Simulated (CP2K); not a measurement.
**CBr2F2 (dibromodifluoromethane) at B3LYP/cc-pVDZ**

Aim: the vertical singlet–triplet gap of CBr2F2 (dibromodifluoromethane) at B3LYP/cc-pVDZ, from 2 runs. 

The results are computed with CP2K 2026.2.

2 further runs of the same task are left out: 1 that didn't finish, 1 set aside as unsound or not needed.

**Experimental background.**

From NIST CCCBDB, for the gas: dipole moment 0.66 D.

The results are compared with them further down.

### Step 1. The structure to begin with

CBr2F2: 5 atoms, total charge 0, spin state singlet. As SMILES, `FC(F)(Br)Br`. The shape is that of a PBE0-D4/def2-TZVP optimisation.

Bond lengths: F1–C2 1.324 Å, C2–F3 1.324 Å, C2–Br4 1.933 Å, C2–Br5 1.933 Å. Angles: F1–C2–F3 108.1°, F1–C2–Br4 109.2°, F1–C2–Br5 109.2°, F3–C2–Br4 109.2°, F3–C2–Br5 109.2°, Br4–C2–Br5 111.7°.

### Step 2. A single-point energy at B3LYP/cc-pVDZ

Input file run.inp:

```
&GLOBAL
  PROJECT_NAME run
  RUN_TYPE ENERGY
  PRINT_LEVEL MEDIUM
&END
&FORCE_EVAL
  METHOD QS
  &DFT
    BASIS_SET_FILE_NAME ./cc_pvdz.basis
    POTENTIAL_FILE_NAME POTENTIAL
    &QS
      METHOD GAPW
      EPS_DEFAULT 1.0E-10
    &END
    &MGRID
      CUTOFF 280
      REL_CUTOFF 50
      NGRIDS 4
    &END
    &POISSON
      PERIODIC NONE
      POISSON_SOLVER MULTIPOLE
    &END
    &SCF
      SCF_GUESS ATOMIC
      EPS_SCF 1.0E-06
      MAX_SCF 50
      &OT
        MINIMIZER DIIS
        PRECONDITIONER FULL_ALL
      &END
      &OUTER_SCF
        EPS_SCF 1.0E-06
        MAX_SCF 10
      &END
    &END
    &XC
      &XC_FUNCTIONAL
        &HYB_GGA_XC_B3LYP
        &END
      &END
      &HF
        FRACTION 0.2
        &SCREENING
          EPS_SCHWARZ 1.0E-10
        &END
        &MEMORY
          MAX_MEMORY 1050
        &END
      &END
    &END
    &PRINT
      &MOMENTS
        PERIODIC F
        REFERENCE COM
        MAX_MOMENT 1
      &END
      &MO_CUBES
        NLUMO 3
        NHOMO -1
        WRITE_CUBE F
      &END
      &LOWDIN ON
      &END
      &HIRSHFELD OFF
      &END
    &END
  &END
  &SUBSYS
    &CELL
      ABC 8.9 9.7 9.6
      PERIODIC NONE
    &END
    &COORD
      F     -0.970400    -0.113400     0.986300
      C      0.004800    -0.087600     0.090900
      F      0.914800    -0.981400     0.446600
      Br    -0.709300    -0.561200    -1.642100
      Br     0.810000     1.669900     0.077000
    &END
    &TOPOLOGY
      &CENTER_COORDINATES
      &END
    &END
    &KIND F
      BASIS_SET cc-pVDZ
      POTENTIAL ALL
      LEBEDEV_GRID 194
      RADIAL_GRID 100
    &END
    &KIND C
      BASIS_SET cc-pVDZ
      POTENTIAL ALL
      LEBEDEV_GRID 194
      RADIAL_GRID 100
    &END
    &KIND Br
      BASIS_SET cc-pVDZ
      POTENTIAL ALL
      LEBEDEV_GRID 194
      RADIAL_GRID 100
    &END
  &END
&END
```

On the command line:

```
$ OMP_NUM_THREADS=1 cp2k.psmp run.inp > run.out
```

The program printed (excerpt; [...] marks lines left out):

```text
CP2K| version string:                                       CP2K version 2026.2
[...]
 GLOBAL| Method name                                                        CP2K
[...]
 GLOBAL| Run type                                                         ENERGY
[...]
 DFT| Spin restricted Kohn-Sham (RKS) calculation                            RKS
 DFT| Multiplicity                                                             1
[...]
 DFT| Charge                                                                   0
[...]
 FUNCTIONAL| HYB_GGA_XC_B3LYP:
[...]
 QS| Method:                                                                GAPW
[...]
 QS| Density cutoff [a.u.]:                                                140.0
[...]
 QS| Relative density cutoff [a.u.]:                                        25.0
[...]
                             - Atoms:                                          5
[...]
                             - Spherical basis functions:                     96
[...]
 Number of electrons:                                                         94
[...]
     1 OT DIIS     0.15E+00   53.1     0.49049914     -5267.5696920198 -5.27E+03
[...]
     9 OT DIIS     0.15E+00    1.1     0.00000085     -5386.0900652550 -9.88E-09
  *** SCF run converged in     9 steps ***
[...]
  Overlap energy of the core charge distribution:               0.00000028987131
  Self energy of the core charge distribution:              -1620.50400568065083
  Core Hamiltonian energy:                                  -4166.38448086726021
  Hartree energy:                                             194.12846351926666
  Exchange-correlation energy:                                -31.21733011746115
  Hartree-Fock Exchange energy:                               -40.88229013520964
[...]
                     Mulliken Population Analysis
 #  Atom  Element  Kind  Atomic population                           Net charge
       1     F        1          9.109148                             -0.109148
       2     C        2          5.800511                              0.199489
       3     F        1          9.109375                             -0.109375
       4     Br       3         34.990807                              0.009193
       5     Br       3         34.990159                              0.009841
 # Total charge                             94.000000                 -0.000000
[...]
  Dipole moment [Debye]
    X=  0.1409301E-01 Y=  0.1964290E+00 Z= -0.2556071E+00  Total=      0.3226732
[...]
 HOMO - LUMO gap [eV] :    6.421355
 ENERGY| Total FORCE_EVAL ( QS ) energy [hartree]          -5386.090065254951696
[...]
```

It took 2 min on 1 thread of Arm Neoverse V2, shared host; peak memory 0.54 GiB.

### Step 3. The triplet

Input file mol.inp:

```
&GLOBAL
  PROJECT mol
  RUN_TYPE ENERGY
  PRINT_LEVEL MEDIUM
&END GLOBAL

&FORCE_EVAL
  METHOD QUICKSTEP
  &DFT
    BASIS_SET_FILE_NAME ./cc_pvdz.basis
    POTENTIAL_FILE_NAME POTENTIAL
    MULTIPLICITY 3
    SPIN_POLARIZED T
    &QS
      METHOD GAPW
      EPS_DEFAULT 1.0E-10
    &END QS
    &MGRID
      CUTOFF 280
      REL_CUTOFF 50
      NGRIDS 4
    &END MGRID
    &POISSON
      PERIODIC NONE
      POISSON_SOLVER MULTIPOLE
    &END POISSON
    &SCF
      SCF_GUESS ATOMIC
      EPS_SCF 1.0E-06
      MAX_SCF 40
      &OT
        MINIMIZER DIIS
        PRECONDITIONER FULL_ALL
      &END OT
      &OUTER_SCF
        EPS_SCF 1.0E-06
        MAX_SCF 10
      &END OUTER_SCF
    &END SCF
    &XC
      &XC_FUNCTIONAL
        &HYB_GGA_XC_B3LYP
        &END HYB_GGA_XC_B3LYP
      &END XC_FUNCTIONAL
      &HF
        FRACTION 0.2
        &SCREENING
          EPS_SCHWARZ 1.0E-10
        &END SCREENING
        &MEMORY
          MAX_MEMORY 1050
        &END MEMORY
      &END HF
    &END XC
    &PRINT
      &MOMENTS
        PERIODIC F
        REFERENCE COM
        MAX_MOMENT 1
      &END MOMENTS
      &MO_CUBES
        NLUMO 1
        NHOMO -1
        WRITE_CUBE F
      &END MO_CUBES
      &LOWDIN ON
      &END LOWDIN
      &HIRSHFELD OFF
      &END HIRSHFELD
    &END PRINT
  &END DFT
  &SUBSYS
    &CELL
      ABC 8.9 9.7 9.6
      PERIODIC NONE
    &END CELL
    &COORD
      F      3.507400     4.392350     6.114200
      C      4.482600     4.418150     5.218800
      F      5.392600     3.524350     5.574500
      Br     3.768500     3.944550     3.485800
      Br     5.287800     6.175650     5.204900
    &END COORD
    &KIND F
      BASIS_SET cc-pVDZ
      POTENTIAL ALL
      LEBEDEV_GRID 194
      RADIAL_GRID 100
    &END KIND
    &KIND C
      BASIS_SET cc-pVDZ
      POTENTIAL ALL
      LEBEDEV_GRID 194
      RADIAL_GRID 100
    &END KIND
    &KIND Br
      BASIS_SET cc-pVDZ
      POTENTIAL ALL
      LEBEDEV_GRID 194
      RADIAL_GRID 100
    &END KIND
  &END SUBSYS
&END FORCE_EVAL
```

On the command line:

```
$ OMP_NUM_THREADS=1 cp2k.psmp -i mol.inp > mol.out 2>&1
```

The program printed (excerpt; [...] marks lines left out):

```text
CP2K| version string:                                       CP2K version 2026.2
[...]
 GLOBAL| Method name                                                        CP2K
[...]
 GLOBAL| Run type                                                         ENERGY
[...]
 DFT| Spin unrestricted (spin-polarized) Kohn-Sham calculation               UKS
 DFT| Multiplicity                                                             3
[...]
 DFT| Charge                                                                   0
[...]
 FUNCTIONAL| HYB_GGA_XC_B3LYP:
[...]
 QS| Method:                                                                GAPW
[...]
 QS| Density cutoff [a.u.]:                                                140.0
[...]
 QS| Relative density cutoff [a.u.]:                                        25.0
[...]
                             - Atoms:                                          5
[...]
                             - Spherical basis functions:                     96
[...]
 Number of electrons:                                                         48
[...]
     1 OT DIIS     0.15E+00   54.4     0.23315488     -5274.3419592269 -5.27E+03
[...]
    32 OT DIIS     0.15E+00    1.9     0.00000069     -5385.9122778380 -1.60E-08
  *** SCF run converged in    32 steps ***
[...]
  Overlap energy of the core charge distribution:               0.00000028987131
  Self energy of the core charge distribution:              -1620.50400568065083
  Core Hamiltonian energy:                                  -4166.08109518820311
  Hartree energy:                                             194.02782748030626
  Exchange-correlation energy:                                -31.23911431390676
  Hartree-Fock Exchange energy:                               -40.88470048046770
[...]
  Dipole moment [Debye]
    X=  0.7915817E-02 Y=  0.1330662E+00 Z= -0.1799136E+00  Total=      0.2239156
[...]
 HOMO - LUMO gap [eV] :    1.784775
 ENERGY| Total FORCE_EVAL ( QS ) energy [hartree]          -5385.912277837965121
[...]
```

Run time: 3.3 min. Hardware: 1 thread of Arm Neoverse V2, shared host; peak memory 0.65 GiB.

### Step 4. Outcome

At B3LYP/cc-pVDZ:

| quantity | value |
| --- | --- |
| singlet: total energy | -5386.09007 Eh |
| singlet: dipole moment | 0.32 D |
| singlet: HOMO energy | -8.08 eV |
| singlet: LUMO energy | -1.66 eV |
| singlet: HOMO–LUMO gap | 6.42 eV |
| triplet: total energy | -5385.91228 Eh |
| triplet: dipole moment | 0.22 D |
| triplet: HOMO energy (highest over α and β) | -3.34 eV |
| triplet: ⟨S²⟩ | 2.004 |
| vertical energy of the triplet above the singlet | 4.838 eV |

**Reading.** At this shape the triplet lies 4.84 eV (112 kcal/mol) above the singlet. At B3LYP/cc-pVDZ: The measured dipole moment is 0.66 D (NIST CCCBDB); the computed value is 0.34 D (51 %) too low.
